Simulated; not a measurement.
# TiO2 (P4_2/mnm): relaxation of the ions

Where do the atoms of TiO2 (P4_2/mnm) settle in the given cell? Aim: a relaxation of the ions, for TiO2 (P4_2/mnm), run from a script.

All numbers are computed with the Python package of the program. Level of theory: DFT PBE, plane waves, PAW.

### 1 The structure

It takes space group P4_2/mnm (No. 136, tetragonal). Conventional cell: a = 4.592 Å, b = 4.592 Å, c = 2.957 Å, α = 90.00°, β = 90.00°, γ = 90.00°. Ti (site symmetry mmm) is surrounded by 6 O at 1.95 to 1.98 Å. O (site symmetry m2m) is surrounded by 3 Ti at 1.95 to 1.98 Å.

The script holds or builds the structure itself.

### 2 The script

File run_relax.py:

```python
"""Ionic relaxation of TiO2."""

import dft as az
from ase import Atoms
from ase.io import write
import matplotlib.pyplot as plt
import numpy as np

lattice = az.Lattice.of(
    [4.5922, 0.0, 0.0],
    [0.0, 4.5922, 0.0],
    [0.0, 0.0, 2.9574],
)
sites = [
    ("Ti", [0.0, 0.0, 0.0]),
    ("Ti", [0.5, 0.5, 0.5]),
    ("O", [0.30496, 0.30496, 0.0]),
    ("O", [0.19504, 0.80496, 0.5]),
    ("O", [0.69504, 0.69504, 0.0]),
    ("O", [0.80496, 0.19504, 0.5]),
]
cell = az.Crystal(lattice=lattice)
for symbol, position in sites:
    cell = cell.atom(symbol, position)

model = (
    cell.calculation()
    .scf(tolerance=1e-07)
    .occupations(az.OccupationsMethod.FERMI_DIRAC, width=0.02)
    .pseudopotentials("paw")
    .functional("PBE")
    .kpoints(5, 5, 7)
    .relax()
)
steps = []


def collect(event):
    if event["event"] == "relax_step":
        steps.append(event["data"])


outcome = model.session().plan().execute(on_event=collect)
r = outcome.report
for s in steps:
    flag = "" if s["accepted"] else "  (rejected)"
    print("step %2d  E = %.5f eV  largest force component = %.4f eV/A%s" % (s["step"], s["lagrangian_ev"], s["allowed_force_max_ev_ang"], flag))

first, last = steps[0], steps[-1]
symbols = [site.symbol for site in outcome.lattice.sites]
print(f"energy gained {first['lagrangian_ev'] - last['lagrangian_ev']:.4f} eV in {len(steps) - 1} steps")

relaxed = Atoms(symbols, positions=[site.position_ang for site in outcome.lattice.sites], cell=outcome.lattice.cell_ang, pbc=True)
write("relaxed.extxyz", relaxed, format="extxyz")

fig, (top, bottom) = plt.subplots(2, 1, sharex=True, figsize=(4.5, 4))
top.plot([s["lagrangian_ev"] - last["lagrangian_ev"] for s in steps], "o-")
top.set_ylabel("E - E(final) (eV)")
bottom.semilogy([max(s["allowed_force_max_ev_ang"], 1e-6) for s in steps], "s-")
bottom.set(xlabel="step", ylabel="largest force (eV/A)")
fig.tight_layout()
fig.savefig("relax.png", dpi=100)

for key in ("converged", "n_iterations", "n_electrons", "n_kpoints", "n_pw", "n_symmetry_ops", "free_energy_ev", "fermi_energy_ev"):
    print(f"{key:18s} {r[key]}")
```

### 3 Launch

Started as:

```console
python run_relax.py
```

The program printed:

```text
DeckWarning: basis.ecutwfc = 420 eV, auto-derived from the records' recommended cutoffs: set by Ti (normal level)
step  1  E = -7277.27914 eV  largest force component = 0.0700 eV/A
step  2  E = -7277.27977 eV  largest force component = 0.0406 eV/A
step  3  E = -7277.28009 eV  largest force component = 0.0002 eV/A
energy gained 0.0010 eV in 2 steps
converged          True
n_iterations       5
n_electrons        48.0
n_kpoints          24
n_pw               1217
n_symmetry_ops     16
free_energy_ev     -7277.2800937271895
fermi_energy_ev    10.093274794542367
```

(Warnings from the package without file and line.)

It took 3.6 s on 1 thread of Intel Xeon 6975P-C (Granite Rapids), shared host; peak memory 0.52 GiB.

relaxed.extxyz, as written:

```xyz
6
Lattice="4.5922 0.0 0.0 0.0 4.5922 0.0 0.0 0.0 2.9574" Properties=species:S:1:pos:R:3 pbc="T T T"
Ti       0.00000000       0.00000000       0.00000000
Ti       2.29610000       2.29610000       1.47870000
O        1.39704330       1.39704330       0.00000000
O        0.89905670       3.69314330       1.47870000
O        3.19515670       3.19515670       0.00000000
O        3.69314330       0.89905670       1.47870000
```

### 4 What the engine kept of the run

The report of the run holds:

```
                                                                  item        value
                                                     SCF cycles in all           16
                                                       k-points solved           24
                                                           plane waves         1217
                                                                 bands           30
                                                     valence electrons           48
                                                      free energy (eV)  -7277.28009
                                                      Fermi level (eV)       10.093
lowest empty less highest filled level on the mesh, by band count (eV)        1.869
```

### 5 The relaxation, step by step

The steps of the relaxation:

| step | energy from step 1 (eV/cell) | largest force component (eV/Å) |
| --- | --- | --- |
| 1 | 0.0000 | 0.0700 |
| 2 | -0.0006 | 0.0406 |
| 3 | -0.0010 | 0.0002 |

Step 1 is the start.

### 6 Outcome

| quantity | value |
| --- | --- |
| free energy | -7277.2801 eV (-1212.8800 eV/atom) |
| moves of the relaxation | 2 |
| energy gained | 0.2 meV/atom |
| last largest force component | 0.0002 eV/Å |

The relaxation took 2 moves; the largest shift is 0.005 Å. The start was already close to the minimum. What to keep in mind:
- A total without «per atom» is that of the cell as typed.
- Spin is left out of this run.
- The zero of the levels is a convention of the potentials, so an absolute Fermi energy is no work function.
- Energies along a relaxation are free energies. 
